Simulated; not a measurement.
# MoS2: levels of theory, part 2 of 4

The task, for MoS2: compare levels of theory; the runs are relaxing cell and atoms, single point and dielectric response.

DFT PBE+D3(BJ), scalar-relativistic, plane waves, PAW, and further levels as typed in the inputs.

## (3) Relaxing cell and atoms: PBE

Input file input.yaml:

```yaml
crystal:
  lattice:
    - [3.169, 0.0, 0.0]
    - [-1.5845, 2.7444345046, 0.0]
    - [0.0, 0.0, 12.324]
  atoms:
    - { symbol: Mo, position: [0.3333333333, 0.6666666667, 0.25] }
    - { symbol: Mo, position: [0.6666666667, 0.3333333333, 0.75] }
    - { symbol: S, position: [0.3333333333, 0.6666666667, 0.623] }
    - { symbol: S, position: [0.6666666667, 0.3333333333, 0.123] }
    - { symbol: S, position: [0.3333333333, 0.6666666667, 0.877] }
    - { symbol: S, position: [0.6666666667, 0.3333333333, 0.377] }
scf:
  occupations: { method: fixed }
output:
  forces: true
  stress: true
  eigenvalues: true
kpoints:
  mp_grid: { grid: [12, 12, 3] }
relax:
  f_tol: 0.003
  max_steps: 80
  cell: { stress_tol: 0.03 }
```

Launch:

```console
dft run input.yaml --threads 16 --pin off --max-ram 30720MiB --backend cpu --events-out ev --progress --plain --runs-dir out
```

Standard output:

```text
Warning: RAYON_NUM_THREADS=16 ignored (pool sized by the plan → 16); use --threads N
Engine: dft, x86_64-unknown-linux-gnu
Pseudopotentials: kind: paw
Pseudopotential: Mo, paw, valence charge 14, recommended cutoff 420 eV (normal), Mo.paw
Pseudopotential: S, paw, valence charge 6, recommended cutoff 420 eV (normal), S.paw
Functional definition: PBE
  parameter kappa = 0.804
  parameter beta = 0.06672455060314922
  exchange = pbe_x(kappa = kappa, mu = beta*pi^2/3)
  correlation = pbe_c(beta = beta)
Crystal: 6 atoms, lattice volume = 107.183 Å³
Basis set: ecut = 420 eV, 2081 PW (Γ), exchange–correlation on 48×48×180 points (8 copies of the dense FFT grid, shifted against one another)
Bands: 32, of which v1, the nominal top of the filled ones, is band 26 counted from 1 (25 counted from 0)
Symmetry: 24 space group operations
Space group: P63/mmc (ITA 194), of the structure as read, at distance tolerance 4.8e-5 Å
k-points: 38 of 432
Non-local potential: Mo, projectors of the file, l = 0: 3, l = 1: 2, l = 2: 2, l = 3: 1
Non-local potential: S, projectors of the file, l = 0: 2, l = 1: 2, l = 2: 2
PAW form: soft (Blöchl's): semilocal exchange-correlation on the pseudo side does not see the compensation charge
PAW one-centre angular grid: Mo, 590 points (default); XC on 64 Gauss nodes
PAW one-centre angular grid: S, 110 points (default); XC on 64 Gauss nodes
Initial density: superposition of atomic densities (neutral atoms: chi_scale 0, normalization atom), corrected by the library's trained network
Initial wavefunctions: pseudopotential atomic-orbital guess
Functional: x = pbe(κ = 0.804, μ = 0.2195149727645171), c = pbe(β = 0.06672455060314922)
SCF iter   1: F=—  HF=-13525.527189 eV  |F-HF|=—  |Δ(HF+E_count)|=         —  Δρ=5.47e-3  dr2=7.49e-3  ethr=1.77e-3  ⟨swp⟩=5.0  Hψ=4414  notcnv=0  defer=122
preconditioner: auto → Resta (q_TF=auto, 2.418 Å⁻¹)  ε∞=8.7  [insulator: Δε(μ)=0.887 eV  Ē_g=7.756 eV  n_scr=26 (ndim 8)  ℏωp=21.5 eV  f_vac=0.016  ε∞_Penn≈8.7]
SCF iter   2: F=—  HF=-13525.536381 eV  |F-HF|=—  |Δ(HF+E_count)|=   9.19e-3  Δρ=3.14e-3  dr2=2.38e-3  ethr=1.44e-5  ⟨swp⟩=2.0  Hψ=2280  notcnv=0  defer=152
SCF iter   3: F=—  HF=-13525.541132 eV  |F-HF|=—  |Δ(HF+E_count)|=   4.75e-3  Δρ=4.67e-4  dr2=5.65e-4  ethr=4.57e-6  ⟨swp⟩=2.0  Hψ=1834  notcnv=0  defer=152
SCF iter   4: F=—  HF=-13525.541077 eV  |F-HF|=—  |Δ(HF+E_count)|=   5.49e-5  Δρ=1.16e-4  dr2=9.41e-6  ethr=1.09e-6  ⟨swp⟩=2.0  Hψ=1566  notcnv=0  defer=71
SCF iter   5: F=—  HF=-13525.541216 eV  |F-HF|=—  |Δ(HF+E_count)|=   1.39e-4  Δρ=5.03e-5  dr2=2.35e-6  ethr=1.81e-8  ⟨swp⟩=2.1  Hψ=1678  notcnv=0  defer=55
SCF iter   6: F=-13525.541218 eV  HF=-13525.541218 eV  |F-HF|=2.73e-8  |Δ(HF+E_count)|=   1.99e-6  Δρ=8.30e-6  dr2=8.29e-8  ethr=1.92e-10  ⟨swp⟩=9.4  Hψ=6757  notcnv=0
SCF 1 converged in 6 iterations: F = -13525.541218 eV  dr2 = 8.29e-8
relax step   1: F+E_penalty+E_count = -13525.54121805 eV  Δ(F+E_penalty+E_count) = +0.000e0 eV  max|allowed force component| = 6.527e-2 eV/Å  Δτ_max = 0.0000 Å  P = +1.988 GPa  Ω = 107.183 Å³  (6 SCF iters, dr2 threshold 1.00e-7 eV, accepted)
Crystal: 6 atoms, lattice volume = 116.003 Å³
Basis set: ecut = 420 eV, 2299 PW (Γ), exchange–correlation on 48×48×180 points (8 copies of the dense FFT grid, shifted against one another)
Initial density: handed on by an earlier stage of this run
Initial wavefunctions: those handed on with the density
iter 1 solved again at ethr=1.73e-4 eV; its pass at ethr=3.10e-3 eV (dr2=9.01e-2 eV) is discarded
SCF iter   1: F=—  HF=-13525.601395 eV  |F-HF|=—  |Δ(HF+E_count)|=         —  Δρ=8.90e-3  dr2=8.99e-2  ethr=1.73e-4  ⟨swp⟩=1.4  Hψ=5472  notcnv=0  defer=82
preconditioner: auto → Resta (q_TF=auto, 2.387 Å⁻¹)  ε∞=8.3  [insulator: Δε(μ)=0.846 eV  Ē_g=7.633 eV  n_scr=26 (ndim 8)  ℏωp=20.7 eV  f_vac=0.069  ε∞_Penn≈8.3]
SCF iter   2: F=—  HF=-13525.585059 eV  |F-HF|=—  |Δ(HF+E_count)|=   1.63e-2  Δρ=4.50e-3  dr2=3.13e-2  ethr=1.73e-4  ⟨swp⟩=2.3  Hψ=1644  notcnv=0  defer=150
SCF iter   3: F=—  HF=-13525.581789 eV  |F-HF|=—  |Δ(HF+E_count)|=   3.27e-3  Δρ=2.42e-3  dr2=1.12e-2  ethr=6.02e-5  ⟨swp⟩=2.0  Hψ=1702  notcnv=0  defer=150
SCF iter   4: F=—  HF=-13525.580683 eV  |F-HF|=—  |Δ(HF+E_count)|=   1.11e-3  Δρ=6.81e-4  dr2=1.16e-3  ethr=2.16e-5  ⟨swp⟩=2.0  Hψ=1682  notcnv=0  defer=152
SCF iter   5: F=—  HF=-13525.581162 eV  |F-HF|=—  |Δ(HF+E_count)|=   4.80e-4  Δρ=1.83e-4  dr2=8.23e-5  ethr=2.24e-6  ⟨swp⟩=2.0  Hψ=1729  notcnv=0  defer=138
SCF iter   6: F=—  HF=-13525.581291 eV  |F-HF|=—  |Δ(HF+E_count)|=   1.28e-4  Δρ=4.07e-5  dr2=2.10e-6  ethr=1.58e-7  ⟨swp⟩=2.0  Hψ=1865  notcnv=0  defer=81
SCF iter   7: F=-13525.581297 eV  HF=-13525.581297 eV  |F-HF|=2.37e-7  |Δ(HF+E_count)|=   6.21e-6  Δρ=8.35e-6  dr2=1.35e-7  ethr=1.15e-9  ⟨swp⟩=12.0  Hψ=6839  notcnv=0
SCF 2 converged in 7 iterations: F = -13525.581297 eV  dr2 = 1.35e-7
relax step   2: F+E_penalty+E_count = -13525.58129709 eV  Δ(F+E_penalty+E_count) = -4.008e-2 eV  max|allowed force component| = 3.154e-1 eV/Å  Δτ_max = 0.1036 Å  P = +0.193 GPa  Ω = 116.003 Å³  energy of the carried Pulay correction = -9.608e-4 eV  (7 SCF iters, dr2 threshold 6.00e-7 eV, accepted)
Crystal: 6 atoms, lattice volume = 116.242 Å³
Basis set: ecut = 420 eV, 2301 PW (Γ), exchange–correlation on 48×48×180 points (8 copies of the dense FFT grid, shifted against one another)
iter 1 solved again at ethr=3.00e-5 eV; its pass at ethr=3.10e-3 eV (dr2=1.56e-2 eV) is discarded
SCF iter   1: F=—  HF=-13525.621828 eV  |F-HF|=—  |Δ(HF+E_count)|=         —  Δρ=2.20e-3  dr2=1.59e-2  ethr=3.00e-5  ⟨swp⟩=1.2  Hψ=6070  notcnv=0  defer=127
preconditioner: auto → Resta (q_TF=auto, 2.386 Å⁻¹)  ε∞=8.3  [insulator: Δε(μ)=1.109 eV  Ē_g=7.658 eV  n_scr=28 (ndim 8)  ℏωp=20.7 eV  f_vac=0.067  ε∞_Penn≈8.3]
SCF iter   2: F=—  HF=-13525.619995 eV  |F-HF|=—  |Δ(HF+E_count)|=   1.83e-3  Δρ=1.22e-3  dr2=1.72e-3  ethr=3.00e-5  ⟨swp⟩=2.0  Hψ=1640  notcnv=0  defer=152
SCF iter   3: F=—  HF=-13525.619737 eV  |F-HF|=—  |Δ(HF+E_count)|=   2.59e-4  Δρ=5.89e-4  dr2=7.07e-4  ethr=3.31e-6  ⟨swp⟩=2.0  Hψ=1722  notcnv=0  defer=152
SCF iter   4: F=—  HF=-13525.619643 eV  |F-HF|=—  |Δ(HF+E_count)|=   9.40e-5  Δρ=1.07e-4  dr2=1.27e-5  ethr=1.36e-6  ⟨swp⟩=2.0  Hψ=1665  notcnv=0  defer=100
SCF iter   5: F=—  HF=-13525.619701 eV  |F-HF|=—  |Δ(HF+E_count)|=   5.85e-5  Δρ=2.04e-5  dr2=5.27e-7  ethr=1.15e-9  ⟨swp⟩=10.1  Hψ=7500  notcnv=0
SCF iter   6: F=-13525.619702 eV  HF=-13525.619702 eV  |F-HF|=5.47e-8  |Δ(HF+E_count)|=   5.79e-7  Δρ=4.67e-6  dr2=3.09e-8  ethr=1.01e-9  ⟨swp⟩=3.5  Hψ=4670  notcnv=0
SCF 3 converged in 6 iterations: F = -13525.619702 eV  dr2 = 3.09e-8
relax step   3: F+E_penalty+E_count = -13525.61970169 eV  Δ(F+E_penalty+E_count) = -3.840e-2 eV  max|allowed force component| = 2.990e-2 eV/Å  Δτ_max = 0.0054 Å  P = +0.184 GPa  Ω = 116.242 Å³  energy of the carried Pulay correction = -9.858e-4 eV  (6 SCF iters, dr2 threshold 6.00e-7 eV, accepted)
[... from here on, the SCF cycles and remarks between the steps are left out ...]
relax step   4: F+E_penalty+E_count = -13525.62779737 eV  Δ(F+E_penalty+E_count) = -8.096e-3 eV  max|allowed force component| = 2.340e-2 eV/Å  Δτ_max = 0.0291 Å  P = +0.448 GPa  Ω = 118.263 Å³  energy of the carried Pulay correction = -1.195e-3 eV  (6 SCF iters, dr2 threshold 6.00e-7 eV, accepted)
relax step   5: F+E_penalty+E_count = -13525.63175010 eV  Δ(F+E_penalty+E_count) = -3.953e-3 eV  max|allowed force component| = 1.409e-2 eV/Å  Δτ_max = 0.0316 Å  P = -0.037 GPa  Ω = 121.313 Å³  energy of the carried Pulay correction = -1.504e-3 eV  (6 SCF iters, dr2 threshold 6.00e-7 eV, accepted)
relax step   6: F+E_penalty+E_count = -13525.63200699 eV  Δ(F+E_penalty+E_count) = -2.569e-4 eV  max|allowed force component| = 9.363e-4 eV/Å  Δτ_max = 0.0100 Å  P = +0.015 GPa  Ω = 122.117 Å³  energy of the carried Pulay correction = -1.584e-3 eV  (7 SCF iters, dr2 threshold 1.24e-8 eV, accepted)
relax step   7: F+E_penalty+E_count = -13525.63199794 eV  Δ(F+E_penalty+E_count) = +9.048e-6 eV  max|allowed force component| = 1.456e-3 eV/Å  Δτ_max = 0.0032 Å  P = -0.011 GPa  Ω = 122.412 Å³  energy of the carried Pulay correction = -1.613e-3 eV  (6 SCF iters, dr2 threshold 2.54e-9 eV, accepted)
relax step   8: F+E_penalty+E_count = -13525.63767171 eV  Δ(F+E_penalty+E_count) = -5.674e-3 eV  max|allowed force component| = 1.575e-3 eV/Å  Δτ_max = 0.0000 Å  P = +0.064 GPa  Ω = 122.412 Å³  stress off target by 1.76e-1 GPa  SCF on the basis re-selected at this cell (its energy is not comparable with the rows above)  (7 SCF iters)
relax step   9: F+E_penalty+E_count = -13525.63940618 eV  Δ(F+E_penalty+E_count) = -1.734e-3 eV  max|allowed force component| = 9.509e-3 eV/Å  Δτ_max = 0.0238 Å  P = +0.096 GPa  Ω = 124.501 Å³  energy of the carried Pulay correction = -2.255e-4 eV  (6 SCF iters, dr2 threshold 7.77e-8 eV, accepted)
relax step  10: F+E_penalty+E_count = -13525.64039995 eV  Δ(F+E_penalty+E_count) = -9.938e-4 eV  max|allowed force component| = 1.785e-2 eV/Å  Δτ_max = 0.0335 Å  P = +0.109 GPa  Ω = 127.611 Å³  energy of the carried Pulay correction = -6.192e-4 eV  (7 SCF iters, dr2 threshold 8.97e-8 eV, accepted)
relax step  11: F+E_penalty+E_count = -13525.64046460 eV  Δ(F+E_penalty+E_count) = -6.465e-5 eV  max|allowed force component| = 3.528e-3 eV/Å  Δτ_max = 0.0062 Å  P = +0.011 GPa  Ω = 128.307 Å³  energy of the carried Pulay correction = -7.176e-4 eV  (6 SCF iters, dr2 threshold 7.79e-8 eV, accepted)
relax step  12: F+E_penalty+E_count = -13525.64029789 eV  Δ(F+E_penalty+E_count) = +1.667e-4 eV  max|allowed force component| = 1.064e-2 eV/Å  Δτ_max = 0.0155 Å  P = -0.003 GPa  Ω = 129.849 Å³  energy of the carried Pulay correction = -9.499e-4 eV  (8 SCF iters, dr2 threshold 7.78e-10 eV, accepted)
relax step  13: F+E_penalty+E_count = -13525.64034704 eV  Δ(F+E_penalty+E_count) = -4.915e-5 eV  max|allowed force component| = 7.873e-4 eV/Å  Δτ_max = 0.0012 Å  P = -0.010 GPa  Ω = 129.731 Å³  energy of the carried Pulay correction = -9.317e-4 eV  (6 SCF iters, dr2 threshold 1.58e-8 eV, accepted)
Basis set: ecut = 420 eV, 2581 PW (Γ), exchange–correlation on 48×48×200 points (8 copies of the dense FFT grid, shifted against one another)
iter 1 solved again at ethr=3.54e-7 eV; its pass at ethr=3.10e-3 eV (dr2=1.84e-4 eV) is discarded
SCF iter   1: F=—  HF=-13525.640828 eV  |F-HF|=—  |Δ(HF+E_count)|=         —  Δρ=1.14e-4  dr2=1.38e-6  ethr=3.54e-7  ⟨swp⟩=4.3  Hψ=8295  notcnv=0  defer=148
preconditioner: auto → Resta (q_TF=auto, 2.343 Å⁻¹)  ε∞=7.5  [insulator: Δε(μ)=1.440 eV  Ē_g=7.668 eV  n_scr=28 (ndim 8)  ℏωp=19.6 eV  f_vac=0.181  ε∞_Penn≈7.5]
SCF iter   2: F=—  HF=-13525.641166 eV  |F-HF|=—  |Δ(HF+E_count)|=   3.38e-4  Δρ=5.82e-5  dr2=3.52e-7  ethr=2.65e-9  ⟨swp⟩=2.4  Hψ=2118  notcnv=0  defer=115
SCF iter   3: F=—  HF=-13525.641284 eV  |F-HF|=—  |Δ(HF+E_count)|=   1.19e-4  Δρ=2.73e-6  dr2=1.06e-8  ethr=6.77e-10  ⟨swp⟩=2.0  Hψ=2141  notcnv=0  defer=117
SCF iter   4: F=—  HF=-13525.641284 eV  |F-HF|=—  |Δ(HF+E_count)|=   3.73e-8  Δρ=1.66e-6  dr2=7.32e-9  ethr=2.03e-11  ⟨swp⟩=2.5  Hψ=1968  notcnv=0  defer=117
SCF iter   5: F=—  HF=-13525.641284 eV  |F-HF|=—  |Δ(HF+E_count)|=  2.91e-11  Δρ=3.14e-7  dr2=2.98e-10  ethr=1.41e-11  ⟨swp⟩=2.1  Hψ=1548  notcnv=0  defer=117
SCF iter   6: F=—  HF=-13525.641284 eV  |F-HF|=—  |Δ(HF+E_count)|=  5.48e-10  Δρ=1.09e-7  dr2=5.49e-11  ethr=1.00e-12  ⟨swp⟩=2.3  Hψ=1566  notcnv=0  defer=117
SCF iter   7: F=-13525.641284 eV  HF=-13525.641284 eV  |F-HF|=1.82e-12  |Δ(HF+E_count)|=  2.55e-11  Δρ=3.31e-8  dr2=3.68e-12  ethr=1.00e-12  ⟨swp⟩=13.1  Hψ=7421  notcnv=0
SCF 14 converged in 7 iterations: F = -13525.641284 eV  dr2 = 3.68e-12
relax step  14: F+E_penalty+E_count = -13525.64128435 eV  Δ(F+E_penalty+E_count) = -9.373e-4 eV  max|allowed force component| = 8.577e-4 eV/Å  Δτ_max = 0.0000 Å  P = -0.015 GPa  Ω = 129.731 Å³  stress off target by 2.12e-2 GPa  SCF on the basis re-selected at this cell (its energy is not comparable with the rows above)  (7 SCF iters)
basis re-selected at this cell: Δ(F+E_penalty+E_count) = -9.373e-4 eV, ΔP = -0.004 GPa vs the last step (what re-selecting the basis moved, of the pressure what is left beyond the Pulay correction that the steps carried, after the strain that the cell walked since its last selection, with what the two solves' SCF thresholds leave and, on support functions, any second-order correction that the steps lacked; it is no measure of the basis error at this ecutwfc). The dense FFT grid was sized anew with the basis: this SCF ran on 24×24×100 points, the steps before it on 24×24×96, so part of this shift can come from that change (see relax.cell in the input reference). This SCF's stress stands 2.12e-2 GPa from its target on what of the cell is left free (relax.cell.stress_tol is 3.00e-2 GPa) and its largest allowed force component is 8.58e-4 eV/Å (relax.f_tol is 3.00e-3 eV/Å): within both
SCF converged after 7 iterations
Free energy (F): -13525.641284 eV
Harris-Foulkes:  -13525.641284 eV  (|F-HF|=1.82e-12)
Internal energy: -13525.641284 eV  (E = F + TS)
E sigma→0 (E₀):  -13525.641284 eV
Fermi energy:    7.634640 eV
--- Per-component energies (eV) ---
  E_band       = -457.307727
  E_kinetic    = 1309.770803
  E_local      = -5783.587462  (includes V_loc(G=0)·N_el)
  E_nonlocal   = 398.128481
  E_hartree    = 2366.812673
  E_xc         = -756.088453
  E_vxc        = -808.710698  (∫ρ·V_xc dr)
  E_paw        = -8802.939597  (= ΣΔE_a)
  E_vpaw       = -306.534115  (= ΣTr[D̂ρ^β])
  E_aug_tail   = 0.000084  (compensation charges beyond the density's cutoff)
  E_ewald      = -2257.737813
  E_smearing   = -0.000000  (= −TS)
  E_closure    = -0.000000  (closes the sum)
  Σ components = -13525.641284   (vs F -13525.641284, Δ=0.00e0)
--- Forces (eV/Å), atoms counted from 1 ---
  atom   1  Mo     0.00000000    -0.00000000     0.00000000
  atom   2  Mo     0.00000000     0.00000000    -0.00000000
  atom   3  S      0.00000000     0.00000000     0.00085767
  atom   4  S      0.00000000    -0.00000000     0.00085767
  atom   5  S     -0.00000000     0.00000000    -0.00085767
  atom   6  S      0.00000000    -0.00000000    -0.00085767
  max |Σ_I F_I| component: 2.54e-17 eV/Å
--- Stress (GPa, compression-positive) ---
       -0.021160       0.000000      -0.000000
        0.000000      -0.021160      -0.000000
       -0.000000      -0.000000      -0.001946
  P = ⅓ Tr σ = -0.0148 GPa (-0.148 kbar)
--- Band table (eV; the first three rows and the last of 38) ---
  k-point 0: bands = ["-53.4530", "-53.4530", "-27.5875", "-27.5875", "-27.3834", "-27.3834", "-27.3834", "-27.3834", "-6.6652", "-6.6443", "-5.3696", "-5.3315", "1.7412", "1.9156", "4.8120", "4.8120", "4.8126", "4.8126", "5.3677", "5.9147", "5.9147", "5.9169", "5.9169", "5.9670", "7.2323", "7.6346", "10.1723", "10.1723", "10.1742", "10.1742", "10.4157", "10.4157"]
  k-point 1: bands = ["-53.4530", "-53.4530", "-27.5875", "-27.5875", "-27.3834", "-27.3834", "-27.3834", "-27.3834", "-6.6601", "-6.6497", "-5.3600", "-5.3409", "1.7825", "1.8696", "4.8121", "4.8121", "4.8124", "4.8124", "5.4983", "5.7909", "5.9152", "5.9152", "5.9163", "5.9163", "7.3618", "7.5562", "10.1727", "10.1727", "10.1737", "10.1737", "10.4185", "10.4185"]
  k-point 2: bands = ["-53.4505", "-53.4505", "-27.5826", "-27.5826", "-27.4087", "-27.4087", "-27.3891", "-27.3891", "-6.5633", "-6.5425", "-5.3271", "-5.2903", "1.8580", "2.0317", "4.5845", "4.5856", "4.9184", "4.9193", "5.0040", "5.2944", "5.7523", "5.7548", "6.1365", "6.4159", "7.2083", "7.5447", "10.0288", "10.0578", "10.1069", "10.2040", "10.2994", "10.3128"]
  k-point 37: bands = ["-53.4114", "-53.4114", "-27.6603", "-27.6603", "-27.6179", "-27.6179", "-27.5041", "-27.5041", "-4.5341", "-4.5341", "-4.4528", "-4.4528", "2.0354", "2.0423", "2.8525", "2.8525", "3.3645", "3.3770", "3.8758", "3.8758", "4.5614", "4.5614", "5.2796", "5.2796", "7.3961", "7.4066", "9.0748", "9.0748", "10.4293", "10.5279", "10.9418", "10.9418"]
--- Relaxed structure (12 steps of the walk, 12 accepted, 2 SCFs on fresh bases) ---
  F+E_penalty+E_count = -13525.64128435 eV   max|allowed force component| = 8.577e-4 eV/Å   (the final SCF, on the basis selected at the relaxed cell)
  cell:  # Å, volume = 129.7312 Å³
    - [3.18532571549834, -1.640330313689524e-32, 5.1822445941627256e-33]
    - [-1.59266285774917, 2.7585729889494064, -6.114723696925185e-33]
    - [2.0153355120977803e-32, -1.5822882119775962e-32, 14.76406557780908]
  atoms:
    - { symbol: Mo, position: [0.3333333333333333, 0.6666666666666666, 0.25] }
    - { symbol: Mo, position: [0.6666666666666666, 0.3333333333333333, 0.75] }
    - { symbol: S, position: [0.3333333333333333, 0.6666666666666666, 0.6441640994765458] }
    - { symbol: S, position: [0.6666666666666666, 0.3333333333333333, 0.14416409947654582] }
    - { symbol: S, position: [0.3333333333333333, 0.6666666666666666, 0.8558359005234543] }
    - { symbol: S, position: [0.6666666666666666, 0.3333333333333333, 0.35583590052345415] }
```

Run time: 6.7 s. Hardware: 16 threads of AMD EPYC 9R45 (Zen 5), shared host; peak memory 0.92 GiB.

Step by step:

| step | energy from step 1 (eV/cell) | largest force component (eV/Å) | pressure (GPa) | volume (Å³) |
| --- | --- | --- | --- | --- |
| 1 | 0.0000 | 0.0653 | 1.99 | 107.18 |
| 2 | -0.0401 | 0.3154 | 0.19 | 116.00 |
| 3 | -0.0785 | 0.0299 | 0.18 | 116.24 |
| 4 | -0.0866 | 0.0234 | 0.45 | 118.26 |
| 5 | -0.0905 | 0.0141 | -0.04 | 121.31 |
| 6 | -0.0908 | 0.0009 | 0.01 | 122.12 |
| 7 | -0.0908 | 0.0015 | -0.01 | 122.41 |
| 8 | -0.0965 | 0.0016 | 0.06 | 122.41 |
| 9 | -0.0982 | 0.0095 | 0.10 | 124.50 |
| 10 | -0.0992 | 0.0178 | 0.11 | 127.61 |
| 11 | -0.0992 | 0.0035 | 0.01 | 128.31 |
| 12 | -0.0991 | 0.0106 | 0.00 | 129.85 |
| 13 | -0.0991 | 0.0008 | -0.01 | 129.73 |
| 14 | -0.1001 | 0.0009 | -0.01 | 129.73 |

Step 1 is the start. Steps 8, 14 each repeat the geometry before them on a plane-wave basis chosen anew, so the energy can jump there without any move.

|  | before | after | change |
| --- | --- | --- | --- |
| a (Å) | 3.169 | 3.185 | +0.5 % |
| b (Å) | 3.169 | 3.185 | +0.5 % |
| c (Å) | 12.324 | 14.764 | +19.8 % |
| volume (Å³/atom) | 17.86 | 21.62 | +21.0 % |
| shortest distance (Å) | 2.408 | 2.413 | +0.2 % |
| space group (0.01 Å) | P6_3/mmc | P6_3/mmc | same |

The end holds layers, chains or molecules that no bond joins, and this functional has no dispersion term, so the space between them comes out too large.

Forces and stress were held to the start's 24 operations: a distortion of lower symmetry was not tested.

(Part 2 of 4 ends here.)
